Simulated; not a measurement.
# NbRh: single points about a listed cell, part 2 of 2

A set of self-consistent runs on NbRh under moves of single atoms, further strains and shifts, distortions that keep the symmetry, other functionals, to map its energy surface near the listed cell.

DFT PBE, scalar-relativistic, plane waves, PAW.

### Step 7. A change within the space group

What differs from the listed cell: strain xx, yy, zz, yz, xz, xy = -0.9, -0.9, +8.1, +0.0, +0.0, +0.0 %.

input.yaml reads:

```yaml
crystal:
  lattice:
    - [2.81625148, 0.0, 0.0]
    - [0.0, 2.81625148, 0.0]
    - [0.0, 0.0, 4.11730046]
  atoms:
    - { symbol: Nb, position: [0.0, 0.0, 0.0] }
    - { symbol: Rh, position: [0.5, 0.5, 0.5] }
basis:
  ecutwfc: 420
kpoints:
  mp_grid: { grid: [14, 14, 12] }
hamiltonian:
  xc: pbe
scf:
  occupations: { method: gaussian, width: 0.1 }
output:
  forces: true
  stress: true
  eigenvalues: true
  write_density: true
  write_potential: true
  elf: true
  volumetric_format: npy
```

Command:

```sh
dft run input.yaml --threads 1 --pin off --max-ram 1331MiB --backend cpu --events-out ev --progress --plain --runs-dir out
```

What it wrote, cut to the lines that bear on the results:

```text
Warning: RAYON_NUM_THREADS=1 ignored (pool sized by the plan → 1); use --threads N
[...]
Pseudopotentials: kind: paw
Pseudopotential: Nb, paw, valence charge 13, recommended cutoff 420 eV (normal), Nb.paw
Pseudopotential: Rh, paw, valence charge 17, recommended cutoff 420 eV (normal), Rh.paw
Functional definition: PBE
[...]
Crystal: 2 atoms, lattice volume = 32.655 Å³
Basis set: ecut = 420 eV, 665 PW (Γ), exchange–correlation on 40×40×60 points (8 copies of the dense FFT grid, shifted against one another)
Bands: 19, of which v1, the nominal top of the filled ones, is band 15 counted from 1 (14 counted from 0)
Symmetry: 16 space group operations
Space group: P4/mmm (ITA 123), of the structure as read, at distance tolerance 3.2e-5 Å
k-points: 252 of 2352
[...]
SCF iter   1: F=—  HF=-10955.933989 eV  |F-HF|=—  |Δ(HF+E_count)|=         —  Δρ=8.56e-3  dr2=3.65e-2  ethr=1.77e-3  ⟨swp⟩=4.3  Hψ=19045  notcnv=0
[...]
SCF iter   6: F=-10955.930768 eV  HF=-10955.930768 eV  |F-HF|=8.40e-10  |Δ(HF+E_count)|=   3.84e-8  Δρ=4.46e-6  dr2=3.33e-9  ethr=3.33e-10  ⟨swp⟩=7.8  Hψ=27351  notcnv=0
[...]
SCF converged after 6 iterations
Free energy (F): -10955.930768 eV
[...]
E sigma→0 (E₀):  -10955.926322 eV
Entropy (-TS):   -0.008891 eV (-4.446 meV/atom)
Fermi energy:    19.134198 eV
[...]
--- Forces (eV/Å), atoms counted from 1 ---
  atom   1  Nb    -0.00000000    -0.00000000     0.00000000
  atom   2  Rh     0.00000000     0.00000000     0.00000000
[...]
--- Stress (GPa, compression-positive) ---
       -1.259089       0.000000       0.000000
        0.000000      -1.259089       0.000000
        0.000000       0.000000     -15.510764
  P = ⅓ Tr σ = -6.0096 GPa (-60.096 kbar)
--- Band table (eV; the first three rows and the last of 252) ---
  k-point 0: bands = ["-59.0804", "-35.7481", "-27.0511", "-26.8008", "-26.8008", "-11.8273", "-11.2310", "-11.2310", "12.4196", "14.2065", "14.7389", "17.4178", "17.4178", "17.7984", "18.9985", "19.7609", "22.3300", "23.0836", "23.0836"]
[...]
```

Wall time 19 s (1 thread of an x86-64 CPU, shared host); peak memory 0.42 GiB.

Density in a lattice plane of the grid's cell (edges 2.82 and 4.12 Å, at 0.000 of the third edge), which holds Nb.

Ten even steps from '0' (0.14 e/Å³) to '9' (5.13 e/Å³):
```
9997410000014799
9975210000012579
6542100000001245
2211000000000112
0000000000000000
0000000000000000
0000000000000000
0000000000000000
0000000000000000
0000000000000000
0000000000000000
0000000000000000
0000000000000000
0000000000000000
0000000000000000
2211000000000112
6542100000001245
9975210000012579
9997410000014799
8997420000024799
```
Columns run along the first of these edges and rows up along the second, over one cell in 16 and 20 even steps from the bottom left corner. Atoms in the plane (fractional): Nb at (0.00, 0.00).

ELF in the same plane.

Values, 12 rows by 8 columns:
```
0.58 0.75 0.64 0.28 0.29 0.28 0.64 0.75
0.71 0.62 0.33 0.24 0.34 0.24 0.33 0.62
0.22 0.17 0.18 0.30 0.38 0.30 0.18 0.17
0.12 0.16 0.27 0.34 0.35 0.34 0.27 0.16
0.22 0.25 0.29 0.30 0.31 0.30 0.29 0.25
0.25 0.26 0.27 0.29 0.30 0.29 0.27 0.26
0.22 0.25 0.29 0.30 0.31 0.30 0.29 0.25
0.12 0.16 0.27 0.34 0.35 0.34 0.27 0.16
0.22 0.17 0.18 0.30 0.38 0.30 0.18 0.17
0.71 0.62 0.33 0.24 0.34 0.24 0.33 0.62
0.58 0.75 0.64 0.28 0.29 0.28 0.64 0.75
0.06 0.59 0.73 0.34 0.28 0.34 0.73 0.59
```
Columns run along the first of these edges and rows up along the second, over one cell in 8 and 12 even steps from the bottom left corner. Atoms in the plane (fractional): Nb at (0.00, 0.00).

Both are smooth fields of the valence electrons: close to the nuclei they are not physical.

### Step 8. Variant: dr2_threshold 1.0e-05

input.yaml, as its differences from that of step 7:

```diff
@@ -16,9 +16,6 @@
   occupations: { method: gaussian, width: 0.1 }
+  convergence: { dr2_threshold: 1.0e-05 }
 output:
   forces: true
+  eigenvalues: true
   stress: true
-  eigenvalues: true
-  write_density: true
-  write_potential: true
-  elf: true
-  volumetric_format: npy
```

Command:

```sh
dft run input.yaml --threads 1 --pin off --max-ram 1331MiB --backend cpu --events-out ev --progress --plain --runs-dir out
```

What it wrote, cut to the lines that bear on the results:

```text
Warning: scf.convergence.dr2_threshold = 1e-5 eV is looser than this run's default, which is 1e-7 eV or tighter. The error in the forces grows as the threshold's square root, so leave the key out unless less accurate forces are enough
Warning: output.stress: scf.convergence.dr2_threshold = 1e-5 eV is looser than the 2e-10 eV advised for a printed stress (1e-10 eV for each atom of the cell: 2). What an SCF threshold leaves in a stress goes as its square root, and in the free energy as the threshold itself, and one [...]
Warning: RAYON_NUM_THREADS=1 ignored (pool sized by the plan → 1); use --threads N
[...]
[... 4 set-up lines as earlier in the session ...]
[...]
Crystal: 2 atoms, lattice volume = 32.655 Å³
Basis set: ecut = 420 eV, 665 PW (Γ), exchange–correlation on 40×40×60 points (8 copies of the dense FFT grid, shifted against one another)
Bands: 19, of which v1, the nominal top of the filled ones, is band 15 counted from 1 (14 counted from 0)
[... 2 set-up lines as earlier in the session ...]
k-points: 252 of 2352
[...]
SCF iter   1: F=—  HF=-10955.933989 eV  |F-HF|=—  |Δ(HF+E_count)|=         —  Δρ=8.56e-3  dr2=3.65e-2  ethr=1.77e-3  ⟨swp⟩=4.3  Hψ=19045  notcnv=0
[...]
SCF iter   6: F=-10955.930768 eV  HF=-10955.930768 eV  |F-HF|=8.55e-10  |Δ(HF+E_count)|=   3.89e-8  Δρ=4.49e-6  dr2=3.40e-9  ethr=1.18e-9  ⟨swp⟩=2.4  Hψ=14981  notcnv=0
[...]
SCF converged after 6 iterations
Free energy (F): -10955.930768 eV
[...]
E sigma→0 (E₀):  -10955.926322 eV
Entropy (-TS):   -0.008891 eV (-4.446 meV/atom)
Fermi energy:    19.134198 eV
[...]
--- Forces (eV/Å), atoms counted from 1 ---
  atom   1  Nb    -0.00000000     0.00000000     0.00000000
  atom   2  Rh     0.00000000     0.00000000     0.00000000
[...]
--- Stress (GPa, compression-positive) ---
       -1.259039       0.000000       0.000000
        0.000000      -1.259039       0.000000
        0.000000       0.000000     -15.510806
  P = ⅓ Tr σ = -6.0096 GPa (-60.096 kbar)
--- Band table (eV; the first three rows and the last of 252) ---
  k-point 0: bands = ["-59.0804", "-35.7481", "-27.0511", "-26.8008", "-26.8008", "-11.8273", "-11.2310", "-11.2310", "12.4196", "14.2065", "14.7389", "17.4178", "17.4178", "17.7984", "18.9985", "19.7609", "22.3300", "23.0836", "23.0836"]
[...]
```

Run time: 14 s. Hardware: 1 thread of an x86-64 CPU, shared host; peak memory 0.43 GiB.

| run | ending | energy change | pressure (GPa) | gap (eV) | force (eV/Å) | cycles | time |
| --- | --- | --- | --- | --- | --- | --- | --- |
| step 7 | converged | 0 | -6.0 | 0.00 | 0.00 | 6 | 19 s |
| variant | converged | 0.0 meV/atom | -6.0 | 0.00 | 0.00 | 6 | 14 s |

Energy and cycle count are those of the reference, so the change (convergence setting) left the result and the number of cycles as they were.

### Step 9. One atom moved

What differs from the listed cell: atom 1 (Nb) moved by 0.23 Å.

input.yaml reads:

```yaml
crystal:
  lattice:
    - [2.842, 0.0, 0.0]
    - [0.0, 2.842, 0.0]
    - [0.0, 0.0, 3.809]
  atoms:
    - { symbol: Nb, position: [0.0791695989, 0.0, 0.0] }
    - { symbol: Rh, position: [0.5, 0.5, 0.5] }
basis:
  ecutwfc: 420
kpoints:
  mp_grid: { grid: [14, 14, 10] }
hamiltonian:
  xc: pbe
scf:
  occupations: { method: gaussian, width: 0.1 }
output:
  forces: true
  stress: true
  eigenvalues: true
```

Command:

```sh
dft run input.yaml --threads 1 --pin off --max-ram 1331MiB --backend cpu --events-out ev --progress --plain --runs-dir out
```

What it wrote, cut to the lines that bear on the results:

```text
Warning: RAYON_NUM_THREADS=1 ignored (pool sized by the plan → 1); use --threads N
[...]
[... 4 set-up lines as earlier in the session ...]
[...]
Crystal: 2 atoms, lattice volume = 30.765 Å³
Basis set: ecut = 420 eV, 617 PW (Γ), exchange–correlation on 40×40×54 points (8 copies of the dense FFT grid, shifted against one another)
Bands: 19, of which v1, the nominal top of the filled ones, is band 15 counted from 1 (14 counted from 0)
Symmetry: 4 space group operations
Space group: Pmm2 (ITA 25), of the structure as read, at distance tolerance 3.1e-5 Å
k-points: 384 of 1960 (time reversal used)
[...]
SCF iter   1: F=—  HF=-10955.883483 eV  |F-HF|=—  |Δ(HF+E_count)|=         —  Δρ=9.31e-3  dr2=3.96e-2  ethr=1.77e-3  ⟨swp⟩=4.3  Hψ=29326  notcnv=0
[...]
SCF iter   6: F=-10955.880952 eV  HF=-10955.880952 eV  |F-HF|=4.56e-9  |Δ(HF+E_count)|=   4.29e-8  Δρ=9.47e-6  dr2=1.52e-8  ethr=3.33e-10  ⟨swp⟩=5.2  Hψ=31382  notcnv=0
[...]
SCF converged after 6 iterations
Free energy (F): -10955.880952 eV
[...]
E sigma→0 (E₀):  -10955.875863 eV
Entropy (-TS):   -0.010178 eV (-5.089 meV/atom)
Fermi energy:    20.733422 eV
[...]
--- Forces (eV/Å), atoms counted from 1 ---
  atom   1  Nb    -1.02328930     0.00000000     0.00000000
  atom   2  Rh     1.02331812     0.00000000     0.00000000
[...]
--- Stress (GPa, compression-positive) ---
        8.452705       0.000000       0.000000
        0.000000      10.135638       0.000000
        0.000000       0.000000      12.041384
  P = ⅓ Tr σ = 10.2099 GPa (102.099 kbar)
--- Band table (eV; the first three rows and the last of 384) ---
  k-point 0: bands = ["-57.8129", "-34.1572", "-25.7932", "-25.5796", "-25.5654", "-10.2471", "-9.7175", "-9.7098", "13.6179", "15.1444", "15.7329", "18.2594", "18.5371", "19.5636", "19.9902", "21.7923", "24.4670", "24.9462", "25.0015"]
[...]
```

Run time: 30 s. Hardware: 1 thread of an x86-64 CPU, shared host; peak memory 0.52 GiB.

### Step 10. Summary of results

This closing draws on all 2 parts.

| step | case | energy (meV/atom) | pressure (GPa) | largest force (eV/Å) | gap on the mesh (eV) |
| --- | --- | --- | --- | --- | --- |
| 2 | a distortion of lower symmetry | +0.0 | -14.3 | 0.29 | 0.00 |
| 4 | functional and cell changed: r2SCAN | n/a | 40.4 | 0.00 | 0.00 |
| 5 | a change within the space group | -1.3* | 15.4 | 0.00 | 0.00 |
| 6 | a change within the space group | +26.0* | 20.3 | 0.00 | 0.00 |
| 7 | a change within the space group | -24.9* | -6.0 | 0.00 | 0.00 |
| 9 | one atom moved | +0.4* | 10.2 | 1.02 | 0.00 |

Energies are counted from step 2, with the smearing taken to zero; a star marks another k mesh, which can shift energies by itself, so starred rows don't rank against the others. Other atoms or functionals have another zero of energy (n/a). A gap of 0.00 means none on the mesh at this level.

**Reading.** Among the distorted cells of the listed formula and level the largest force, 1.02 eV/Å, comes in step 9, shared by 2 atoms. The pressure is 20.3 GPa in the smallest cell and -14.3 GPa in the largest; between them shape and moved atoms count too. The distorted cells of the listed formula and level show no gap on the mesh.
